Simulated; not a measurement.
# C₂H₃BZn: single points with varied inputs

Aim: run C₂H₃BZn under a spread of inputs, and see what each costs and gives.

Program: an electronic-structure code, Gaussian basis. Level of theory: the settings change from run to run. These are calculated values, not measurements.

### 1 The relaxed structure

The structure was relaxed beforehand with PBE0-D4 in a triple-zeta def2 set.

SMILES `C#C[BH][ZnH]`, 7 atoms, charge 0, spin multiplicity 1.

Atoms are counted from 1 here; the program's logs count them from 0.

Bond lengths: C1–C2 1.214 Å, C1–H5 1.066 Å, C2–B3 1.495 Å, B3–Zn4 2.079 Å, B3–H6 1.198 Å, Zn4–H7 1.557 Å. Angles: C2–C1–H5 179.3°, C1–C2–B3 177.4°, C2–B3–Zn4 120.0°, C2–B3–H6 117.1°, Zn4–B3–H6 122.9°, B3–Zn4–H7 179.9°.

### 2 RPA/def2-mTZVP

Set apart from the defaults: coordinates scaled by 0.96.

File in.yaml:

```yaml
crystal:
  periodic: [false, false, false]
  atoms:
    - {symbol: C, position_ang: [-2.029919, -0.007774, -0.130511]}
    - {symbol: C, position_ang: [-0.937295, -0.096548, 0.264557]}
    - {symbol: B, position_ang: [0.429303, -0.188318, 0.691856]}
    - {symbol: Zn, position_ang: [1.905161, 0.211353, -0.591192]}
    - {symbol: H, position_ang: [-2.993674, 0.066687, -0.465619]}
    - {symbol: H, position_ang: [0.617775, -0.496325, 1.784226]}
    - {symbol: H, position_ang: [3.008648, 0.510916, -1.553317]}
basis:
  gaussian: {orbitals: def2-mTZVP}
hamiltonian: {xc: {name: r2SCAN}}
correlation: {method: rpa}
```

Run with:

```sh
> dft run in.yaml --threads 2 --pin off --events-out ev --progress --plain --max-ram 4352MiB
```

Standard output:

```text
Functional definition: r2SCAN
  name "r2SCAN"
  cite "Furness, Kaplan, Ning, Perdew & Sun, J. Phys. Chem. Lett. 11, 8208 (2020) doi:10.1021/acs.jpclett.0c02405"
  cite "Furness, Kaplan, Ning, Perdew & Sun, J. Phys. Chem. Lett. 11, 9248 (2020) doi:10.1021/acs.jpclett.0c03077"
  parent r2scan
  parameter k0 = 0.174
  parameter k1 = 0.065
  parameter a1 = 4.9479
  exchange = r2scan_x(k0 = k0, k1 = k1, a1 = a1)
  correlation = r2scan_c
997 factors; integrals over basis functions are off by at most 9.2e-4 eV
mean field evaluation 1: about -51202.5419 eV, gradient 7.9e1 eV
mean field evaluation 2: about -51202.5322 eV, gradient 7.9e1 eV
mean field evaluation 4: about -51209.6866 eV, gradient 3.7e1 eV
mean field evaluation 8: about -51213.9252 eV, gradient 1.1e0 eV
mean field evaluation 16: about -51213.9213 eV, gradient 1.6e-4 eV
mean field -51213.92127830 eV, -1882.0768929347 hartree, gradient 6.3e-6 eV, S^2 0.000000; 0 other end points of the search recorded, 0 dependent functions left out
8 core orbitals not correlated: weight in the atoms' cores, before any rotation towards them, 1.000 or more for the frozen orbitals, at most 0.000 for the correlated occupied ones
reference -51152.86377092 eV, -1879.8330709250 hartree; 17, 17 occupied and 74, 74 virtual orbitals, 997 factors
Total energy: -51182.11238511 eV, -1880.9079376711 hartree
```

Wall time 4.5 s (2 threads of Arm Neoverse V2, shared host).

### 3 B2GP-PLYP/6-31G

This run has coordinates scaled by 0.92, relativity set to scalar.

File in.yaml:

```yaml
crystal:
  periodic: [false, false, false]
  atoms:
    - {symbol: C, position_ang: [-1.945339, -0.007451, -0.125073]}
    - {symbol: C, position_ang: [-0.898241, -0.092525, 0.253534]}
    - {symbol: B, position_ang: [0.411416, -0.180472, 0.663029]}
    - {symbol: Zn, position_ang: [1.825780, 0.202546, -0.566559]}
    - {symbol: H, position_ang: [-2.868937, 0.063909, -0.446218]}
    - {symbol: H, position_ang: [0.592034, -0.475645, 1.709883]}
    - {symbol: H, position_ang: [2.883288, 0.489628, -1.488596]}
basis:
  gaussian: {orbitals: 6-31G}
hamiltonian: {xc: {name: B2GP-PLYP}, pseudopotentials: {relativity: scalar}}
output: {forces: true}
```

The command is unchanged.

Standard output, shortened:

```text
Functional definition: B2GP-PLYP
  name "B2GP-PLYP"
  cite "Karton, Tarnopolsky, Lamère, Schatz & Martin, J. Phys. Chem. A 112, 12868 (2008) doi:10.1021/jp801805p"
  cite "Becke, Phys. Rev. A 38, 3098 (1988) doi:10.1103/PhysRevA.38.3098"
  cite "Lee, Yang & Parr, Phys. Rev. B 37, 785 (1988) doi:10.1103/PhysRevB.37.785"
[...]
764 factors; integrals over basis functions are off by at most 2.9e-4 eV
[...]
mean field -51542.65707366 eV, -1894.1577105894 hartree, gradient 3.5e-6 eV, S^2 0.000000; 0 other end points of the search recorded, 0 dependent functions left out
8 core orbitals not correlated: weight in the atoms' cores, before any rotation towards them, 1.000 or more for the frozen orbitals, at most 0.000 for the correlated occupied ones
reference -51542.65719136 eV, -1894.1577149145 hartree; 17, 17 occupied and 37, 37 virtual orbitals, 764 factors
second order -15.48521910 eV of doubles, -0.00000000 eV of singles
[...]
Total energy: -51548.23187023 eV, -1894.3625805845 hartree
Relativity: scalar
Atom 0 at    -1.945339    -0.007451    -0.125073 Å, force   -10.860647     0.874737    -3.900571 eV/Å
Atom 1 at    -0.898241    -0.092525     0.253534 Å, force     9.414605    -0.830568     3.632143 eV/Å
Atom 2 at     0.411416    -0.180472     0.663029 Å, force     3.314749     0.084084    -0.036208 eV/Å
Atom 3 at     1.825780     0.202546    -0.566559 Å, force     0.118188    -0.077976     0.281460 eV/Å
Atom 4 at    -2.868937     0.063909    -0.446218 Å, force    -4.043977     0.313919    -1.411191 eV/Å
Atom 5 at     0.592034    -0.475645     1.709883 Å, force     0.690683    -0.755789     2.697709 eV/Å
Atom 6 at     2.883288     0.489628    -1.488596 Å, force     1.366400     0.391592    -1.263341 eV/Å
Dipole moment:    -0.276858    -0.004759    -0.004778 e Å
```

Run time: 3.3 s. Hardware: 2 threads of Arm Neoverse V2, shared host.

Largest force 11.573 eV/Å, dipole 1.33 D.

### 4 PBE0/6-31G

Options: multiplicity 3, restricted open-shell orbitals, atoms shaken by 0.08 Å.

File in.yaml:

```yaml
crystal:
  periodic: [false, false, false]
  atoms:
    - {symbol: C, position_ang: [-2.162201, 0.225745, -0.218502]}
    - {symbol: C, position_ang: [-0.957263, -0.132015, 0.285360]}
    - {symbol: B, position_ang: [0.514741, -0.236943, 0.652569]}
    - {symbol: Zn, position_ang: [1.993952, 0.100326, -0.610044]}
    - {symbol: H, position_ang: [-3.039050, 0.246503, -0.588553]}
    - {symbol: H, position_ang: [0.811508, -0.450760, 1.802572]}
    - {symbol: H, position_ang: [3.207362, 0.459726, -1.387372]}
basis:
  gaussian: {orbitals: 6-31G}
magnetization: {spin_polarized: false, initial_magnetization: 2}
hamiltonian: {xc: {name: PBE0}}
```

Launched as before.

Standard output, shortened:

```text
Functional definition: PBE0
  name "PBE0"
  cite "Adamo & Barone, J. Chem. Phys. 110, 6158 (1999) doi:10.1063/1.478522"
  cite "Perdew, Burke & Ernzerhof, Phys. Rev. Lett. 77, 3865 (1996) doi:10.1103/PhysRevLett.77.3865"
  parent pbe
[...]
763 factors; integrals over basis functions are off by at most 3.1e-4 eV
[...]
mean field -51192.91078961 eV, -1881.3047717169 hartree, gradient 4.7e-5 eV, S^2 2.000000; 6 other end points of the search recorded, 0 dependent functions left out
reference -51192.91082227 eV, -1881.3047729170 hartree; 26, 24 occupied and 36, 38 virtual orbitals, 763 factors
Total energy: -51192.91082227 eV, -1881.3047729170 hartree
```

Run time: 3.7 s. Hardware: 2 threads of Arm Neoverse V2, shared host.

### 5 revPBE0/cc-pVDZ

Options: charge -1, multiplicity 2, coordinates scaled by 1.12, a grid of angular degree 23, D3(BJ) dispersion.

File in.yaml:

```yaml
crystal:
  periodic: [false, false, false]
  atoms:
    - {symbol: C, position_ang: [-2.368239, -0.009070, -0.152263]}
    - {symbol: C, position_ang: [-1.093511, -0.112640, 0.308650]}
    - {symbol: B, position_ang: [0.500854, -0.219705, 0.807166]}
    - {symbol: Zn, position_ang: [2.222688, 0.246578, -0.689723]}
    - {symbol: H, position_ang: [-3.492620, 0.077802, -0.543222]}
    - {symbol: H, position_ang: [0.720737, -0.579046, 2.081597]}
    - {symbol: H, position_ang: [3.510089, 0.596069, -1.812204]}
basis:
  gaussian: {orbitals: cc-pVDZ, final_grid: {core_spheres: 8, valence_spheres: 7, degree: 23}}
total_charge: -1
magnetization: {spin_polarized: true, initial_magnetization: 1}
hamiltonian: {xc: {name: revPBE0}, dispersion: d3bj}
```

Same command.

Standard output, shortened:

```text
Functional definition: revPBE0
  name "revPBE0"
  cite "Zhang & Yang, Phys. Rev. Lett. 80, 890 (1998) doi:10.1103/PhysRevLett.80.890"
  cite "Adamo & Barone, J. Chem. Phys. 110, 6158 (1999) doi:10.1063/1.478522"
  cite "Perdew, Burke & Ernzerhof, Phys. Rev. Lett. 77, 3865 (1996) doi:10.1103/PhysRevLett.77.3865"
[...]
1009 factors; integrals over basis functions are off by at most 1.3e-3 eV
[...]
mean field -51211.49645625 eV, -1881.9877823681 hartree, gradient 4.7e-5 eV, S^2 0.778572; 0 other end points of the search recorded, 0 dependent functions left out
reference -51211.49650312 eV, -1881.9877840906 hartree; 26, 25 occupied and 74, 75 virtual orbitals, 1009 factors
Total energy: -51211.73979940 eV, -1881.9967250641 hartree
```

Run time: 2.9 s. Hardware: 2 threads of Arm Neoverse V2, shared host.

⟨S²⟩ 0.779.

### 6 CAM-B3LYP/6-31G

This run has atoms shaken by 0.15 Å, a grid of angular degree 11, D4 dispersion, relativity set to scalar.

File in.yaml:

```yaml
crystal:
  periodic: [false, false, false]
  atoms:
    - {symbol: C, position_ang: [-2.077489, -0.024134, -0.280146]}
    - {symbol: C, position_ang: [-0.962419, -0.395379, 0.245169]}
    - {symbol: B, position_ang: [0.372306, -0.154578, 0.454390]}
    - {symbol: Zn, position_ang: [2.215925, 0.412903, -0.583485]}
    - {symbol: H, position_ang: [-2.929576, -0.088508, -0.102651]}
    - {symbol: H, position_ang: [0.586483, -0.480457, 1.979884]}
    - {symbol: H, position_ang: [3.003195, 0.578535, -1.373431]}
basis:
  gaussian: {orbitals: 6-31G, final_grid: {core_spheres: 5, valence_spheres: 4, degree: 11}}
hamiltonian: {xc: {name: CAM-B3LYP}, dispersion: d4, pseudopotentials: {relativity: scalar}}
```

The command is unchanged.

Standard output, shortened:

```text
Functional definition: CAM-B3LYP
  name "CAM-B3LYP"
  cite "Yanai, Tew & Handy, Chem. Phys. Lett. 393, 51 (2004) doi:10.1016/j.cplett.2004.06.011"
  cite "Iikura, Tsuneda, Yanai & Hirao, J. Chem. Phys. 115, 3540 (2001) doi:10.1063/1.1383587"
  cite "Becke, Phys. Rev. A 38, 3098 (1988) doi:10.1103/PhysRevA.38.3098"
  cite "Lee, Yang & Parr, Phys. Rev. B 37, 785 (1988) doi:10.1103/PhysRevB.37.785"
  cite "Vosko, Wilk & Nusair, Can. J. Phys. 58, 1200 (1980) doi:10.1139/p80-159"
[...]
  # Exact exchange under (alpha + beta erf(omega r))/r, Becke's under what is left of 1/r.
[...]
764 factors; integrals over basis functions are off by at most 2.6e-4 eV
231 factors; integrals over basis functions are off by at most 2.5e-5 eV
[...]
mean field -51563.81270873 eV, -1894.9351658384 hartree, gradient 5.9e-6 eV, S^2 0.000000; 0 other end points of the search recorded, 0 dependent functions left out
reference -51563.81281982 eV, -1894.9351699208 hartree; 25, 25 occupied and 37, 37 virtual orbitals, 764 factors
Total energy: -51563.93921680 eV, -1894.9398149239 hartree
Relativity: scalar
```

Run time: 0.8 s. Hardware: 2 threads of Arm Neoverse V2, shared host.

### 7 r2SCAN0/aug-pcseg-2

Set apart from the defaults: multiplicity 3, atoms shaken by 0.03 Å, relativity set to scalar.

File in.yaml:

```yaml
crystal:
  periodic: [false, false, false]
  atoms:
    - {symbol: C, position_ang: [-2.058601, 0.001395, -0.087472]}
    - {symbol: C, position_ang: [-1.000323, -0.087914, 0.287519]}
    - {symbol: B, position_ang: [0.432560, -0.153095, 0.719063]}
    - {symbol: Zn, position_ang: [2.049958, 0.181911, -0.688562]}
    - {symbol: H, position_ang: [-3.079084, 0.082118, -0.504536]}
    - {symbol: H, position_ang: [0.576348, -0.533168, 1.879630]}
    - {symbol: H, position_ang: [3.129685, 0.562029, -1.600086]}
basis:
  gaussian: {orbitals: aug-pcseg-2}
magnetization: {spin_polarized: true, initial_magnetization: 2}
hamiltonian: {xc: {name: r2SCAN0}, pseudopotentials: {relativity: scalar}}
```

Same command.

Standard output, shortened:

```text
Functional definition: r2SCAN0
  name "r2SCAN0"
  cite "Bursch, Neugebauer, Ehlert & Grimme, J. Chem. Phys. 156, 134105 (2022) doi:10.1063/5.0086040"
  cite "Furness, Kaplan, Ning, Perdew & Sun, J. Phys. Chem. Lett. 11, 8208 (2020) doi:10.1021/acs.jpclett.0c02405"
  cite "Furness, Kaplan, Ning, Perdew & Sun, J. Phys. Chem. Lett. 11, 9248 (2020) doi:10.1021/acs.jpclett.0c03077"
  parent r2scan
[...]
1375 factors; their error is unknown
[...]
mean field -51573.00925358 eV, -1895.2731326280 hartree, gradient 7.1e-5 eV, S^2 2.029376; 0 other end points of the search recorded, 0 dependent functions left out
reference -51573.00927503 eV, -1895.2731334160 hartree; 26, 24 occupied and 262, 264 virtual orbitals, 1375 factors
Total energy: -51573.00927503 eV, -1895.2731334160 hartree
Relativity: scalar
```

Wall time 29 s (2 threads of Arm Neoverse V2, shared host); peak memory 1.1 GiB.

⟨S²⟩ 2.029.

### 8 B3LYP/cc-pVTZ-DK

This run has atoms shaken by 0.15 Å.

File in.yaml:

```yaml
crystal:
  periodic: [false, false, false]
  atoms:
    - {symbol: C, position_ang: [-2.281569, -0.227499, -0.490744]}
    - {symbol: C, position_ang: [-1.261773, -0.289219, 0.037731]}
    - {symbol: B, position_ang: [0.558040, -0.051053, 0.687205]}
    - {symbol: Zn, position_ang: [1.859155, 0.274689, -0.690194]}
    - {symbol: H, position_ang: [-3.265377, 0.080604, -0.291366]}
    - {symbol: H, position_ang: [0.588319, -0.581603, 1.772825]}
    - {symbol: H, position_ang: [3.112324, 0.448295, -1.924422]}
basis:
  gaussian: {orbitals: cc-pVTZ-DK}
hamiltonian: {xc: {name: B3LYP}}
output: {forces: true}
```

Same command.

Standard output, shortened:

```text
Functional definition: B3LYP
  name "B3LYP"
  cite "Stephens, Devlin, Chabalowski & Frisch, J. Phys. Chem. 98, 11623 (1994) doi:10.1021/j100096a001"
  cite "Becke, Phys. Rev. A 38, 3098 (1988) doi:10.1103/PhysRevA.38.3098"
  cite "Lee, Yang & Parr, Phys. Rev. B 37, 785 (1988) doi:10.1103/PhysRevB.37.785"
  cite "Vosko, Wilk & Nusair, Can. J. Phys. 58, 1200 (1980) doi:10.1139/p80-159"
[...]
1313 factors; their error is unknown
[...]
mean field -51667.17488493 eV, -1898.7336557523 hartree, gradient 5.1e-5 eV, S^2 0.000000; 0 other end points of the search recorded, 0 dependent functions left out
[...]
reference -51667.17516265 eV, -1898.7336659583 hartree; 25, 25 occupied and 175, 175 virtual orbitals, 1313 factors
Total energy: -51667.17516265 eV, -1898.7336659583 hartree
Relativity: scalar
Atom 0 at    -2.281569    -0.227499    -0.490744 Å, force    -6.597652     0.952394    -2.014510 eV/Å
Atom 1 at    -1.261773    -0.289219     0.037731 Å, force    11.456950     0.159580     4.244805 eV/Å
Atom 2 at     0.558040    -0.051053     0.687205 Å, force    -4.977612    -2.100217     0.036378 eV/Å
Atom 3 at     1.859155     0.274689    -0.690194 Å, force     2.532427     0.748558    -2.419939 eV/Å
Atom 4 at    -3.265377     0.080604    -0.291366 Å, force    -1.069973    -0.232423    -0.907565 eV/Å
Atom 5 at     0.588319    -0.581603     1.772825 Å, force     0.086956     0.679435    -0.275265 eV/Å
Atom 6 at     3.112324     0.448295    -1.924422 Å, force    -1.431096    -0.207328     1.336095 eV/Å
Dipole moment:     0.081799     0.145772     0.307145 e Å
```

Run time: 5 s. Hardware: 2 threads of Arm Neoverse V2, shared host; peak memory 0.49 GiB.

Largest force 12.219 eV/Å, dipole 1.68 D.

### 9 SVWN5/def2-SVPD

This run has charge +1, multiplicity 2, high accuracy.

File in.yaml:

```yaml
crystal:
  periodic: [false, false, false]
  atoms:
    - {symbol: C, position_ang: [-2.114499, -0.008098, -0.135949]}
    - {symbol: C, position_ang: [-0.976349, -0.100571, 0.275580]}
    - {symbol: B, position_ang: [0.447191, -0.196165, 0.720684]}
    - {symbol: Zn, position_ang: [1.984543, 0.220159, -0.615824]}
    - {symbol: H, position_ang: [-3.118410, 0.069466, -0.485020]}
    - {symbol: H, position_ang: [0.643516, -0.517005, 1.858569]}
    - {symbol: H, position_ang: [3.134008, 0.532205, -1.618039]}
basis:
  gaussian: {orbitals: def2-SVPD}
total_charge: 1
magnetization: {spin_polarized: true, initial_magnetization: 1}
hamiltonian: {xc: {name: SVWN5}}
accuracy: high
output: {forces: true}
```

Same command.

Standard output, shortened:

```text
Functional definition: SVWN5
  name "SVWN5"
  cite "Dirac, Proc. Camb. Phil. Soc. 26, 376 (1930) doi:10.1017/S0305004100016108"
  cite "Slater, Phys. Rev. 81, 385 (1951) doi:10.1103/PhysRev.81.385"
  cite "Vosko, Wilk & Nusair, Can. J. Phys. 58, 1200 (1980) doi:10.1139/p80-159"
[...]
2244 factors; integrals over basis functions are off by at most 4.5e-9 eV
[...]
mean field -51092.11073488 eV, -1877.6004380305 hartree, gradient 9.8e-8 eV, S^2 0.753786; 1 other end points of the search recorded, 0 dependent functions left out
[...]
reference -51092.11074071 eV, -1877.6004382446 hartree; 25, 24 occupied and 93, 94 virtual orbitals, 2244 factors
Total energy: -51092.11074071 eV, -1877.6004382446 hartree
Atom 0 at    -2.114499    -0.008098    -0.135949 Å, force    -1.608211     0.125766    -0.564832 eV/Å
Atom 1 at    -0.976349    -0.100571     0.275580 Å, force     4.038262    -0.125263     0.751642 eV/Å
Atom 2 at     0.447191    -0.196165     0.720684 Å, force    -2.443219     0.026939    -0.283977 eV/Å
Atom 3 at     1.984543     0.220159    -0.615824 Å, force     0.190538     0.011094    -0.024194 eV/Å
Atom 4 at    -3.118410     0.069466    -0.485020 Å, force    -0.993227     0.066082    -0.307992 eV/Å
Atom 5 at     0.643516    -0.517005     1.858569 Å, force     0.839839    -0.102656     0.424296 eV/Å
Atom 6 at     3.134008     0.532205    -1.618039 Å, force    -0.023981    -0.001961     0.005059 eV/Å
Dipole moment:    -0.544803    -0.031691     0.068598 e Å
```

Wall time 6 s (2 threads of Arm Neoverse V2, shared host).

Largest force 4.110 eV/Å, ⟨S²⟩ 0.754.

### 10 CAM-B3LYP/def2-TZVPD

Options: finite nuclei, D3(BJ) dispersion.

Edit in.yaml of step 9 so:

```diff
@@ -11,7 +11,4 @@
 basis:
-  gaussian: {orbitals: def2-SVPD}
-total_charge: 1
-magnetization: {spin_polarized: true, initial_magnetization: 1}
-hamiltonian: {xc: {name: SVWN5}}
-accuracy: high
+  gaussian: {orbitals: def2-TZVPD, nuclear_model: gaussian}
+hamiltonian: {xc: {name: CAM-B3LYP}, dispersion: d3bj}
 output: {forces: true}
```

The command is unchanged.

Standard output, shortened:

```text
Functional definition: CAM-B3LYP
  name "CAM-B3LYP"
  cite "Yanai, Tew & Handy, Chem. Phys. Lett. 393, 51 (2004) doi:10.1016/j.cplett.2004.06.011"
  cite "Iikura, Tsuneda, Yanai & Hirao, J. Chem. Phys. 115, 3540 (2001) doi:10.1063/1.1383587"
  cite "Becke, Phys. Rev. A 38, 3098 (1988) doi:10.1103/PhysRevA.38.3098"
  cite "Lee, Yang & Parr, Phys. Rev. B 37, 785 (1988) doi:10.1103/PhysRevB.37.785"
  cite "Vosko, Wilk & Nusair, Can. J. Phys. 58, 1200 (1980) doi:10.1139/p80-159"
[...]
  # Exact exchange under (alpha + beta erf(omega r))/r, Becke's under what is left of 1/r.
[...]
1203 factors; their error is unknown
380 factors; integrals over basis functions are off by at most 3.4e-5 eV
[...]
mean field -51218.11239250 eV, -1882.2309135410 hartree, gradient 5.7e-5 eV, S^2 0.000000; 0 other end points of the search recorded, 0 dependent functions left out
[...]
reference -51218.11252847 eV, -1882.2309185376 hartree; 25, 25 occupied and 164, 164 virtual orbitals, 1203 factors
Total energy: -51218.21693321 eV, -1882.2347553411 hartree
Atom 0 at    -2.114499    -0.008098    -0.135949 Å, force     0.595209    -0.051145     0.224439 eV/Å
Atom 1 at    -0.976349    -0.100571     0.275580 Å, force    -0.683211     0.055277    -0.245876 eV/Å
Atom 2 at     0.447191    -0.196165     0.720684 Å, force     0.126352    -0.013500     0.058062 eV/Å
Atom 3 at     1.984543     0.220159    -0.615824 Å, force     0.018172     0.001292    -0.003801 eV/Å
Atom 4 at    -3.118410     0.069466    -0.485020 Å, force     0.061844    -0.004990     0.022334 eV/Å
Atom 5 at     0.643516    -0.517005     1.858569 Å, force    -0.031351     0.036102    -0.129212 eV/Å
Atom 6 at     3.134008     0.532205    -1.618039 Å, force    -0.087014    -0.023036     0.074055 eV/Å
Dipole moment:    -0.211795    -0.008167     0.012214 e Å
```

Run time: 6 s. Hardware: 2 threads of Arm Neoverse V2, shared host; peak memory 0.53 GiB.

Largest force 0.728 eV/Å, dipole 1.02 D.

### 11 All runs side by side

| level | charge | multiplicity | geometry | functions | energy (eV) | time |
| --- | --- | --- | --- | --- | --- | --- |
| RPA/def2-mTZVP | 0 | 1 | scaled | 99 | -51182.112 | 4.5 s |
| B2GP-PLYP/6-31G | 0 | 1 | scaled | 62 | -51548.232 | 3.3 s |
| PBE0/6-31G | 0 | 3 | shaken | 62 | -51192.911 | 3.7 s |
| revPBE0/cc-pVDZ | -1 | 2 | scaled | 100 | -51211.740 | 2.9 s |
| CAM-B3LYP/6-31G | 0 | 1 | shaken | 62 | -51563.939 | 0.8 s |
| r2SCAN0/aug-pcseg-2 | 0 | 3 | shaken | 288 | -51573.009 | 29 s |
| B3LYP/cc-pVTZ-DK | 0 | 1 | shaken | 200 | -51667.175 | 5 s |
| SVWN5/def2-SVPD | 1 | 2 | relaxed | 118 | -51092.111 | 6 s |
| CAM-B3LYP/def2-TZVPD | 0 | 1 | relaxed | 189 | -51218.217 | 6 s |

### 12 Summary of results

| quantity | value |
| --- | --- |
| runs | 9 |
| quickest | CAM-B3LYP/6-31G, 0.8 s |
| slowest | r2SCAN0/aug-pcseg-2, 29 s |

**Reading.** The runs differ in state or geometry as well as level, so their energies can't be set against each other. Run time spans a factor of 36, from CAM-B3LYP/6-31G to r2SCAN0/aug-pcseg-2. The jobs differ in tasks and options as well as level. At the PBE0-D4/def2-TZVP geometry and in the same state, runs without warnings or point charges leave forces up to 0.73 eV/Å (CAM-B3LYP/def2-TZVPD), against 12.2 eV/Å where the atoms were moved.
